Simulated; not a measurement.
# C3N4 (P-43m): band structure from a Python script

Does C3N4 (P-43m) have a gap, and where are its band edges? Aim: a band structure, for C3N4 (P-43m), run from a script.

All numbers are computed with an electronic-structure code through its Python package. Level of theory: DFT PBEsol, plane waves, PAW.

### 1 The system

Symmetry: P-43m, No. 215, cubic system. The conventional cell has a = 3.457 Å, b = 3.457 Å, c = 3.457 Å, α = 90.00°, β = 90.00°, γ = 90.00°. Around C (site symmetry -42m) lie 4 N at 1.49 Å. N (site symmetry 3m) is surrounded by 3 C at 1.49 Å.

No structure file is read: the coordinates are typed or built in the script.

### 2 The script

run_bands.py reads:

```python
import warnings

import dft
from ase import Atoms
import numpy as np

warnings.simplefilter("ignore", dft.DeckWarning)

atoms = Atoms(
    ["C", "C", "C", "N", "N", "N", "N"],
    scaled_positions=[
        (0.0, 0.0, 0.5),
        (0.5, 0.0, 0.0),
        (0.0, 0.5, 0.0),
        (0.24569, 0.24569, 0.75431),
        (0.75431, 0.75431, 0.75431),
        (0.24569, 0.75431, 0.24569),
        (0.75431, 0.24569, 0.24569),
    ],
    cell=[
        (3.45676, 0.0, 0.0),
        (0.0, 3.45676, 0.0),
        (0.0, 0.0, 3.45676),
    ],
    pbc=True,
)
c3n4 = dft.Crystal.from_ase(atoms)

path = [
    ("G", (0.0, 0.0, 0.0)),
    ("X", (0.0, 0.5, 0.0)),
    ("M", (0.5, 0.5, 0.0)),
    ("G", (0.0, 0.0, 0.0)),
    ("R", (0.5, 0.5, 0.5)),
    ("X", (0.0, 0.5, 0.0)),
]
base = (
    c3n4.calculation()
    .kpoints(6, 6, 6)
    .occupations("fixed")
    .functional("pbesol")
    .band_structure([point for _, point in path], intervals=6)
    .scf(extra_bands=8)
)
planned = base.session().plan(threads=1)
facts = planned.describe()
print("plan:", facts["n_bands"], "bands,", len(facts["kpoints_frac"]), "k-points, plane waves", facts["n_pw_range"], "grid", facts["fft_dense"])
outcome = planned.execute()
summary = outcome.report

n_atoms = len(summary["lattice"]["sites"])
print("F =", round(summary["free_energy_ev"], 4), "eV for", n_atoms, "atoms")
print("E(sigma -> 0) =", round(summary["energy_sigma0_ev"], 4), "eV, TS =", round(summary["entropy_ts_ev"], 5), "eV")
print("closed by", summary["closed_by"], "after", summary["n_iterations"], "iterations")

used = summary["setup"]
print("cutoffs (eV):", used["ecut_ev"], used["ecutrho_ev"], " FFT grid:", used["fft_dense"])
print("cell volume {:.3f} A^3, {} symmetry operations".format(used["cell_volume_ang3"], used["n_sym_ops"]))

bands = outcome.band_structure()
fermi = bands.fermi_energy_ev
print(f"zero of the bands: {fermi:.3f} eV, the Fermi level found on the SCF mesh")
levels = bands.channels[0].eigenvalues_ev - fermi
filled = round(summary["n_electrons"]) // 2
valence, conduction = levels[:, filled - 1], levels[:, filled]
print("k (fractions)              top valence  bottom conduction (eV)")
for k, lo, hi in zip(bands.kpoints_frac, valence, conduction):
    print(f"{k[0]:7.3f} {k[1]:7.3f} {k[2]:7.3f} {lo:12.3f} {hi:13.3f}")
print(f"on this path: least direct gap {np.min(conduction - valence):.3f} eV, least gap {conduction.min() - valence.max():.3f} eV")
```

### 3 Running it

The run is started by

```sh
$ python run_bands.py
```

Output:

```text
plan: 24 bands, 20 k-points, plane waves [784, 840] grid [24, 24, 24]
F = -2250.5402 eV for 7 atoms
E(sigma -> 0) = -2250.5402 eV, TS = 0.0 eV
closed by deck_thresholds after 6 iterations
cutoffs (eV): 420.0 1680.0  FFT grid: [24, 24, 24]
cell volume 41.305 A^3, 24 symmetry operations
zero of the bands: 12.917 eV, the Fermi level found on the SCF mesh
k (fractions)              top valence  bottom conduction (eV)
  0.000   0.000   0.000        0.000         2.387
  0.000   0.083   0.000       -0.095         2.412
  0.000   0.167   0.000       -0.357         2.495
  0.000   0.250   0.000       -0.710         2.644
  0.000   0.333   0.000       -1.055         2.831
  0.000   0.417   0.000       -1.304         2.994
  0.000   0.500   0.000       -1.394         3.061
  0.083   0.500   0.000       -1.355         3.305
  0.167   0.500   0.000       -1.247         3.969
  0.250   0.500   0.000       -1.097         4.917
  0.333   0.500   0.000       -0.948         5.938
  0.417   0.500   0.000       -0.840         5.958
  0.500   0.500   0.000       -0.800         5.865
  0.417   0.417   0.000       -0.696         5.613
  0.333   0.333   0.000       -0.472         5.035
  0.250   0.250   0.000       -0.256         4.330
  0.167   0.167   0.000       -0.105         3.285
  0.083   0.083   0.000       -0.025         2.615
  0.000   0.000   0.000        0.000         2.387
  0.083   0.083   0.083       -0.113         2.819
  0.167   0.167   0.167       -0.358         3.694
  0.250   0.250   0.250       -0.525         4.618
  0.333   0.333   0.333       -0.487         5.455
  0.417   0.417   0.417       -0.321         5.665
  0.500   0.500   0.500       -0.237         5.696
  0.417   0.500   0.417       -0.281         5.748
  0.333   0.500   0.333       -0.461         5.648
  0.250   0.500   0.250       -0.759         5.142
  0.167   0.500   0.167       -1.076         4.382
  0.083   0.500   0.083       -1.309         3.506
  0.000   0.500   0.000       -1.394         3.061
on this path: least direct gap 2.387 eV, least gap 2.387 eV
```

Run time: 4 s. Hardware: 1 thread of Arm Neoverse V1, shared host; peak memory 0.35 GiB.

### 4 Size and end state of the run

The report of the run holds:

```csv
item,value
SCF cycles in all,6
k-points solved,20
plane waves,799
bands,24
valence electrons,32
free energy (eV),-2250.54023
Fermi level (eV),12.917
"lowest empty less highest filled level on the mesh, by band count (eV)",2.387
```

### 5 The bands that the run computed

The run's results hold a band table, bands.tsv.

From bands.tsv, the levels nearest the gap at the path's corners, in eV from the valence-band top:

```
point  band 13  band 14  band 15  band 16  band 17  band 18  band 19  band 20
    Γ    -6.44     0.00     0.00     0.00     2.39     2.39     2.39     5.23
    X    -4.14    -3.80    -1.39    -1.39     3.06     5.71     8.04     8.50
    M    -5.04    -4.32    -0.80    -0.80     5.87     5.87     7.94     8.18
    Γ    -6.44     0.00     0.00     0.00     2.39     2.39     2.39     5.23
    R    -5.62    -0.24    -0.24    -0.24     5.70     5.70     5.70     6.51
    X    -4.14    -3.80    -1.39    -1.39     3.06     5.71     8.04     8.50
```

Highest filled and lowest empty level along the path:

```
distance (1/Å)  highest filled (eV)  lowest empty (eV)
          0.00                 0.00               2.39
          0.61                -1.06               2.83
          1.21                -1.25               3.97
          1.82                -0.80               5.87
          2.67                -0.11               3.28
          3.63                -0.36               3.69
          4.68                -0.24               5.70
          5.53                -1.08               4.38
```

### 6 The command-line twin

The engine's input of that run, saved to a file, gives the whole log.

input.yaml reads:

```yaml
crystal:
  lattice:
    - [3.45676, 0.0, 0.0]
    - [0.0, 3.45676, 0.0]
    - [0.0, 0.0, 3.45676]
  atoms:
    - { symbol: C, position: [0.0, 0.0, 0.5] }
    - { symbol: C, position: [0.5, 0.0, 0.0] }
    - { symbol: C, position: [0.0, 0.5, 0.0] }
    - { symbol: "N", position: [0.24569, 0.24569, 0.75431] }
    - { symbol: "N", position: [0.75431, 0.75431, 0.75431] }
    - { symbol: "N", position: [0.24569, 0.75431, 0.24569] }
    - { symbol: "N", position: [0.75431, 0.24569, 0.24569] }
kpoints:
  mp_grid: { grid: [6, 6, 6] }
  band_path:
    path:
      - [0.0, 0.0, 0.0]
      - [0.0, 0.5, 0.0]
      - [0.5, 0.5, 0.0]
      - [0.0, 0.0, 0.0]
      - [0.5, 0.5, 0.5]
      - [0.0, 0.5, 0.0]
    npoints: 6
hamiltonian:
  xc: pbesol
scf:
  n_extra_bands: 8
  occupations: { method: fixed }
```

The run is started by

```sh
$ dft run input.yaml --threads 1 --pin off --max-ram 3072MiB --backend cpu --events-out ev --progress --plain --runs-dir out
```

Output:

```text
Warning: RAYON_NUM_THREADS=1 ignored (pool sized by the plan → 1); use --threads N
scf.n_extra_bands = 8 over 16 filled bands (N_el = 32.0): the run solves 24 bands
Engine: dft, aarch64-unknown-linux-gnu
Pseudopotentials: kind: paw
Pseudopotential: C, paw, valence charge 4, recommended cutoff 420 eV (normal), C.paw
Pseudopotential: N, paw, valence charge 5, recommended cutoff 420 eV (normal), N.paw
Functional definition: PBEsol
  exchange = pbesol_x
  correlation = pbesol_c
Crystal: 7 atoms, lattice volume = 41.305 Å³
Basis set: ecut = 420 eV, 799 PW (Γ)
Bands: 24, of which v1, the nominal top of the filled ones, is band 16 counted from 1 (15 counted from 0)
Symmetry: 24 space group operations
Space group: P-43m (ITA 215), of the structure as read, at distance tolerance 3.5e-5 Å
k-points: 20 of 216 (time reversal used)
Non-local potential: C, projectors of the file, l = 0: 2, l = 1: 2, l = 2: 1
Non-local potential: N, projectors of the file, l = 0: 2, l = 1: 2, l = 2: 1
PAW form: soft (Blöchl's): semilocal exchange-correlation on the pseudo side does not see the compensation charge
PAW frozen core: C, regenerated for the run's functional, and the local potential with it (the file was generated under x = pbe(κ = 0.804, μ = 0.2195149727645171), c = pbe(β = 0.06672455060314922))
PAW frozen core: N, regenerated for the run's functional, and the local potential with it (the file was generated under x = pbe(κ = 0.804, μ = 0.2195149727645171), c = pbe(β = 0.06672455060314922))
PAW one-centre angular grid: C, 110 points (default); XC on 64 Gauss nodes
PAW one-centre angular grid: N, 110 points (default); XC on 64 Gauss nodes
Initial density: superposition of atomic densities (neutral atoms: chi_scale 0, normalization atom), corrected by the library's trained network
Initial wavefunctions: pseudopotential atomic-orbital guess
Functional: x = pbesol(κ = 0.804, μ = 0.12345679012345678), c = pbesol(β = 0.046)
SCF iter   1: F=—  HF=-2250.550737 eV  |F-HF|=—  |Δ(HF+E_count)|=         —  Δρ=1.05e-2  dr2=3.60e-2  ethr=1.77e-3  ⟨swp⟩=5.2  Hψ=1942  notcnv=0  defer=106
preconditioner: auto → Resta (q_TF=auto, 2.615 Å⁻¹)  ε∞=4.4  [insulator: Δε(μ)=2.419 eV  Ē_g=17.686 eV  n_scr=18 (ndim 8)  ℏωp=32.7 eV  f_vac=0.000  ε∞_Penn≈4.4]
SCF iter   2: F=—  HF=-2250.542477 eV  |F-HF|=—  |Δ(HF+E_count)|=   8.26e-3  Δρ=5.54e-3  dr2=9.25e-3  ethr=1.13e-4  ⟨swp⟩=2.2  Hψ=759  notcnv=0  defer=114
SCF iter   3: F=—  HF=-2250.540283 eV  |F-HF|=—  |Δ(HF+E_count)|=   2.19e-3  Δρ=1.31e-3  dr2=5.45e-4  ethr=2.89e-5  ⟨swp⟩=2.4  Hψ=731  notcnv=0  defer=115
SCF iter   4: F=—  HF=-2250.540214 eV  |F-HF|=—  |Δ(HF+E_count)|=   6.86e-5  Δρ=3.71e-4  dr2=2.43e-5  ethr=1.70e-6  ⟨swp⟩=2.2  Hψ=749  notcnv=0  defer=115
SCF iter   5: F=—  HF=-2250.540230 eV  |F-HF|=—  |Δ(HF+E_count)|=   1.62e-5  Δρ=4.39e-5  dr2=3.86e-7  ethr=7.60e-8  ⟨swp⟩=2.5  Hψ=735  notcnv=0  defer=54
SCF iter   6: F=-2250.540230 eV  HF=-2250.540230 eV  |F-HF|=1.94e-8  |Δ(HF+E_count)|=   8.28e-8  Δρ=1.01e-5  dr2=1.55e-8  ethr=3.13e-10  ⟨swp⟩=8.6  Hψ=1749  notcnv=0
SCF 1 converged in 6 iterations: F = -2250.540230 eV  dr2 = 1.55e-8
NSCF: frozen V_eff on 31 k-points
SCF converged after 6 iterations
Free energy (F): -2250.540230 eV
Harris-Foulkes:  -2250.540230 eV  (|F-HF|=1.94e-8)
Internal energy: -2250.540230 eV  (E = F + TS)
E sigma→0 (E₀):  -2250.540230 eV
Fermi energy:    12.916988 eV
--- Per-component energies (eV) ---
  E_band       = 81.108398
  E_kinetic    = 800.592714
  E_local      = -819.222464  (includes V_loc(G=0)·N_el)
  E_nonlocal   = 260.799954
  E_hartree    = 208.568346
  E_xc         = -380.298970
  E_vxc        = -481.088303  (∫ρ·V_xc dr)
  E_paw        = -776.113238  (= ΣΔE_a)
  E_vpaw       = -97.111163  (= ΣTr[D̂ρ^β])
  E_aug_tail   = 0.000396  (compensation charges beyond the density's cutoff)
  E_ewald      = -1545.042664
  E_core_change = 0.175697  (= ΣΔE_core)
  E_smearing   = -0.000000  (= −TS)
  E_closure    = 0.000000  (closes the sum)
  Σ components = -2250.540230   (vs F -2250.540230, Δ=0.00e0)
--- Band table (eV; the first three rows and the last of 20) ---
  k-point 0: bands = ["-11.7587", "-4.2461", "-4.2461", "-4.2461", "-2.1710", "-2.1710", "3.8756", "3.8756", "3.8756", "5.3429", "6.4767", "6.4767", "6.4767", "12.9170", "12.9170", "12.9170", "15.3038", "15.3038", "15.3038", "18.1446", "18.1446", "19.4144", "21.0930", "21.0930"]
  k-point 1: bands = ["-11.5210", "-5.6531", "-4.1542", "-4.1542", "-2.0290", "-0.7628", "3.4924", "3.7169", "3.7169", "5.7766", "5.9559", "6.2287", "6.2287", "12.3074", "12.5601", "12.5601", "15.4121", "16.2912", "16.2912", "18.4660", "18.9877", "19.8691", "21.2127", "21.6079"]
  k-point 2: bands = ["-10.8534", "-7.4931", "-3.9552", "-3.9552", "-1.6945", "1.1460", "2.7209", "3.2731", "3.2731", "4.5689", "6.0075", "6.0075", "7.1287", "10.8166", "11.8615", "11.8615", "15.7477", "18.6973", "18.6973", "18.7108", "20.5393", "21.1178", "22.2452", "22.5815"]
  k-point 19: bands = ["-6.8653", "-6.8653", "-6.8653", "-6.2899", "-2.0699", "-2.0699", "-2.0699", "4.1259", "6.8982", "6.8982", "7.3015", "7.3015", "7.3015", "12.6798", "12.6798", "12.6798", "18.6134", "18.6134", "18.6134", "19.4279", "19.4279", "19.4279", "20.9910", "20.9910"]
```

It took 3.4 s on 1 thread of Arm Neoverse V1, shared host; peak memory 0.26 GiB.

Script and command line differ by 0.000 meV in the energy.

### 7 Summary of results

| quantity | value |
| --- | --- |
| free energy | -2250.5402 eV (-321.5057 eV/atom) |
| gap on the path | 2.39 eV, direct |
| valence top / conduction bottom | at Γ / at Γ |

What this shows: Along this path the gap is 2.39 eV and direct, from the valence top at Γ to the conduction bottom at Γ. A total without «per atom» is that of the cell as typed. The Fermi level of a run with fixed occupations marks the highest occupied state on its mesh, not mid-gap. This cell is a computed structure, which may not be the phase found in nature. Gaps and levels are Kohn-Sham values on a finite set of k-points.
